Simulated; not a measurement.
# The first electron to leave Os³⁺

Aim: remove one electron from each of the outer sub-shells of Os³⁺ ([Xe] 4f14 5d5) in turn, let the ion relax, and find the cheapest removal. The parent's configuration is the lowest that an earlier search found at this level.

Program: a radial shooting solver on a logarithmic mesh, Libxc functionals. Level of theory: scalar-relativistic Kohn-Sham, PBE, spin-polarised, spherical densities, finite nucleus; open shells are filled with parallel spins first. These are calculated values, not measurements, unless marked.

3 further runs of the same task are left out: 3 set aside as unsound or not needed.

## Step 1: What is computed

```
element            : osmium (Z = 76)
charge             : +3
electrons          : 73
configuration      : [Xe] 4f14 5d5
nuclear rms radius : 5.4126 fm
```

The outer shells:

Os³⁺
```
[Xe] core
4f [↑↓][↑↓][↑↓][↑↓][↑↓][↑↓][↑↓]
5d [↑ ][↑ ][↑ ][↑ ][↑ ]
```

In the logs a row gives level, spin channel, occupation and eigenvalue; Etot, Ekin, Encl (electron-nucleus), Eh (Hartree) and Exc are energies, all in hartree; err is the last residual, it the number of iterations.

## Step 2: The parent, Os³⁺

From an earlier run at this level the parent has E = -17248.869847 hartree and these outer levels (eV):

```
  level  occupation  energy (eV)
  5s up           1      -123.07
5s down           1      -120.47
  4f up           7      -82.790
  5p up           3      -82.501
4f down           7      -82.223
5p down           3      -79.160
  5d up           5      -36.459
5d down           0      -32.505
```

## Step 3: Remove 5d: [Xe] 4f14 5d4

The run's settings:

```text
Z 76
configuration [Xe] 4f14 5d4
relativity scalar-relativistic
functional pbe,pbe
spin polarised
nucleus finite rms 5.4126 fm
c 137.035999084
```

The log of the run:

```text
1s      1   1.0000       -2715.48899570
2s      1   1.0000        -474.36644295
2p      1   3.0000        -413.38803543
3s      1   1.0000        -111.68964929
3p      1   3.0000         -93.77588164
3d      1   5.0000         -73.73491362
4s      1   1.0000         -24.90478221
4p      1   3.0000         -19.02657856
4d      1   5.0000         -11.72051968
4f      1   7.0000          -3.60423013
5s      1   1.0000          -5.06784036
5p      1   3.0000          -3.56201398
5d      1   4.0000          -1.82110438
1s      2   1.0000       -2715.48930048
2s      2   1.0000        -474.35617981
2p      2   3.0000        -413.37982166
3s      2   1.0000        -111.68636787
3p      2   3.0000         -93.77212928
3d      2   5.0000         -73.72786230
4s      2   1.0000         -24.89529361
4p      2   3.0000         -19.01778978
4d      2   5.0000         -11.71014308
4f      2   7.0000          -3.58572094
5s      2   1.0000          -4.98306475
5p      2   3.0000          -3.45389214
5d      2   0.0000          -1.69398793
Etot -17247.29254255185
Ekin 19108.773128669243
Encl -42617.31062910287
Eh 6598.099759207062
Exc -336.85480132529085
err 1.0335822980293624e-08
it 16
```

E − E(parent) = 42.921 eV.

## Step 4: Remove 5p: [Kr] 4d10 4f14 5s2 5p5 5d5

The run's settings:

```text
Z 76
configuration [Kr] 4d10 4f14 5s2 5p5 5d5
relativity scalar-relativistic
functional pbe,pbe
spin polarised
nucleus finite rms 5.4126 fm
c 137.035999084
```

The log of the run:

```text
1s      1   1.0000       -2715.62251624
2s      1   1.0000        -474.47718671
2p      1   3.0000        -413.50091923
3s      1   1.0000        -111.79334276
3p      1   3.0000         -93.88008317
3d      1   5.0000         -73.83890194
4s      1   1.0000         -25.01157218
4p      1   3.0000         -19.13356802
4d      1   5.0000         -11.82760563
4f      1   7.0000          -3.71041982
5s      1   1.0000          -5.16811274
5p      1   3.0000          -3.65227121
5d      1   5.0000          -1.88541347
1s      2   1.0000       -2715.61848101
2s      2   1.0000        -474.46149850
2p      2   3.0000        -413.48651909
3s      2   1.0000        -111.78642782
3p      2   3.0000         -93.87211497
3d      2   5.0000         -73.82661498
4s      2   1.0000         -24.99395369
4p      2   3.0000         -19.11655188
4d      2   5.0000         -11.80717316
4f      2   7.0000          -3.67526257
5s      2   1.0000          -5.02084734
5p      2   2.0000          -3.47653978
5d      2   0.0000          -1.69759578
Etot -17245.682365609584
Ekin 19106.96370390023
Encl -42606.96869673594
Eh 6591.16212180718
Exc -336.8394945810544
err 9.499862630923442e-09
it 16
```

E − E(parent) = 86.736 eV.

## Step 5: Remove 4f: [Xe] 4f13 5d5

The run's settings:

```text
Z 76
configuration [Xe] 4f13 5d5
relativity scalar-relativistic
functional pbe,pbe
spin polarised
nucleus finite rms 5.4126 fm
c 137.035999084
```

The log of the run:

```text
1s      1   1.0000       -2715.91084125
2s      1   1.0000        -474.82647849
2p      1   3.0000        -413.84228478
3s      1   1.0000        -112.22213754
3p      1   3.0000         -94.30749226
3d      1   5.0000         -74.25874245
4s      1   1.0000         -25.38819889
4p      1   3.0000         -19.49288842
4d      1   5.0000         -12.16859210
4f      1   7.0000          -4.02518834
5s      1   1.0000          -5.25973792
5p      1   3.0000          -3.71322133
5d      1   5.0000          -1.90921497
1s      2   1.0000       -2715.91116350
2s      2   1.0000        -474.81160774
2p      2   3.0000        -413.83036834
3s      2   1.0000        -112.19227271
3p      2   3.0000         -94.27669798
3d      2   5.0000         -74.22956326
4s      2   1.0000         -25.33065098
4p      2   3.0000         -19.43783318
4d      2   5.0000         -12.11257699
4f      2   6.0000          -3.96091360
5s      2   1.0000          -5.13672258
5p      2   3.0000          -3.56802017
5d      2   0.0000          -1.74976178
Etot -17245.383266546225
Ekin 19107.262953807658
Encl -42585.80542706369
Eh 6569.392722417722
Exc -336.23351570791567
err 9.224884779030885e-09
it 16
```

E − E(parent) = 94.875 eV.

## Step 6: Remove 5s: [Kr] 4d10 4f14 5s1 5p6 5d5

The run's settings:

```text
Z 76
configuration [Kr] 4d10 4f14 5s1 5p6 5d5
relativity scalar-relativistic
functional pbe,pbe
spin polarised
nucleus finite rms 5.4126 fm
c 137.035999084
```

The log of the run:

```text
1s      1   1.0000       -2715.68428268
2s      1   1.0000        -474.53549571
2p      1   3.0000        -413.55793764
3s      1   1.0000        -111.85065408
3p      1   3.0000         -93.93714058
3d      1   5.0000         -73.89616642
4s      1   1.0000         -25.07065913
4p      1   3.0000         -19.19273283
4d      1   5.0000         -11.88648444
4f      1   7.0000          -3.76635083
5s      1   1.0000          -5.20319976
5p      1   3.0000          -3.67835574
5d      1   5.0000          -1.89769782
1s      2   1.0000       -2715.67821362
2s      2   1.0000        -474.51779720
2p      2   3.0000        -413.54293882
3s      2   1.0000        -111.84218512
3p      2   3.0000         -93.92795940
3d      2   5.0000         -73.88265908
4s      2   1.0000         -25.05065496
4p      2   3.0000         -19.17275121
4d      2   5.0000         -11.86187952
4f      2   7.0000          -3.72615552
5s      2   0.0000          -5.05116320
5p      2   3.0000          -3.50360151
5d      2   0.0000          -1.71752315
Etot -17244.136775317587
Ekin 19104.682715323193
Encl -42599.57370909341
Eh 6587.499220921656
Exc -336.7450024690245
err 9.576604907556846e-09
it 16
```

E − E(parent) = 128.79 eV.

## Step 7: Ion rearranged (move 5d to 6s after a removal): [Xe] 4f14 5d3 6s1

The run's settings:

```text
Z 76
configuration [Xe] 4f14 5d3 6s1
relativity scalar-relativistic
functional pbe,pbe
spin polarised
nucleus finite rms 5.4126 fm
c 137.035999084
```

The log of the run:

```text
1s      1   1.0000       -2715.64766775
2s      1   1.0000        -474.53082057
2p      1   3.0000        -413.55256592
3s      1   1.0000        -111.85046742
3p      1   3.0000         -93.93664953
3d      1   5.0000         -73.89631912
4s      1   1.0000         -25.06283893
4p      1   3.0000         -19.18479549
4d      1   5.0000         -11.87894460
4f      1   7.0000          -3.76084220
5s      1   1.0000          -5.20816427
5p      1   3.0000          -3.68975164
5d      1   3.0000          -1.92313686
6s      1   1.0000          -1.60297033
1s      2   1.0000       -2715.64677202
2s      2   1.0000        -474.52206501
2p      2   3.0000        -413.54543385
3s      2   1.0000        -111.84716912
3p      2   3.0000         -93.93297318
3d      2   5.0000         -73.89007384
4s      2   1.0000         -25.05414509
4p      2   3.0000         -19.17648711
4d      2   5.0000         -11.86902878
4f      2   7.0000          -3.74391725
5s      2   1.0000          -5.13581842
5p      2   3.0000          -3.59710169
5d      2   0.0000          -1.80612893
6s      2   0.0000          -1.49308175
Etot -17246.989698708127
Ekin 19108.705555842607
Encl -42606.02668069577
Eh 6586.917572458615
Exc -336.58614631357534
err 9.47566137129595e-09
it 16
```

E − E(parent) = 51.161 eV.

## Step 8: Ion rearranged (move 5d to 6p after a removal): [Xe] 4f14 5d3 6p1

The run's settings:

```text
Z 76
configuration [Xe] 4f14 5d3 6p1
relativity scalar-relativistic
functional pbe,pbe
spin polarised
nucleus finite rms 5.4126 fm
c 137.035999084
```

The log of the run:

```text
1s      1   1.0000       -2715.70037729
2s      1   1.0000        -474.58312252
2p      1   3.0000        -413.60484723
3s      1   1.0000        -111.90302849
3p      1   3.0000         -93.98922631
3d      1   5.0000         -73.94891907
4s      1   1.0000         -25.11548727
4p      1   3.0000         -19.23733889
4d      1   5.0000         -11.93133258
4f      1   7.0000          -3.81304442
5s      1   1.0000          -5.25955441
5p      1   3.0000          -3.73908954
5d      1   3.0000          -1.96434168
6p      1   1.0000          -1.25359022
1s      2   1.0000       -2715.69982253
2s      2   1.0000        -474.57455780
2p      2   3.0000        -413.59766186
3s      2   1.0000        -111.89993152
3p      2   3.0000         -93.98567584
3d      2   5.0000         -73.94275194
4s      2   1.0000         -25.10701900
4p      2   3.0000         -19.22934726
4d      2   5.0000         -11.92183281
4f      2   7.0000          -3.79650496
5s      2   1.0000          -5.18692703
5p      2   3.0000          -3.64738336
5d      2   0.0000          -1.85225945
6p      2   0.0000          -1.15197767
Etot -17246.613266311655
Ekin 19108.19661252384
Encl -42601.482929301186
Eh 6583.1850792161185
Exc -336.51202875042827
err 8.732528013421965e-09
it 16
```

E − E(parent) = 61.405 eV.

## Step 9: All runs together

| case | final configuration | Δ-SCF (eV) | −ε of the level emptied (eV) |
| --- | --- | --- | --- |
| remove 5d | [Xe] 4f14 5d4 | 42.921 | 36.459 |
| ion rearranged (move 5d to 6s after a removal) | [Xe] 4f14 5d3 6s1 | 51.161 | - |
| ion rearranged (move 5d to 6p after a removal) | [Xe] 4f14 5d3 6p1 | 61.405 | - |
| remove 5p | [Kr] 4d10 4f14 5s2 5p5 5d5 | 86.736 | 79.160 |
| remove 4f | [Xe] 4f13 5d5 | 94.875 | 82.223 |
| remove 5s | [Kr] 4d10 4f14 5s1 5p6 5d5 | 128.79 | 120.47 |

In words: Removal from 5d costs least (42.921 eV), ahead of 5p (86.736 eV). 5d is also the highest occupied level of the parent. NIST lists 41 eV (theoretical), between the same two configurations. Open shells are spherical and high-spin; term and fine-structure splittings are not resolved. Spin-orbit splitting is averaged out at the scalar-relativistic level.

Time and hardware: 7 timed runs behind this took 0.35 to 0.38 s of wall time each (median 0.36 s), on one thread (processor not recorded).
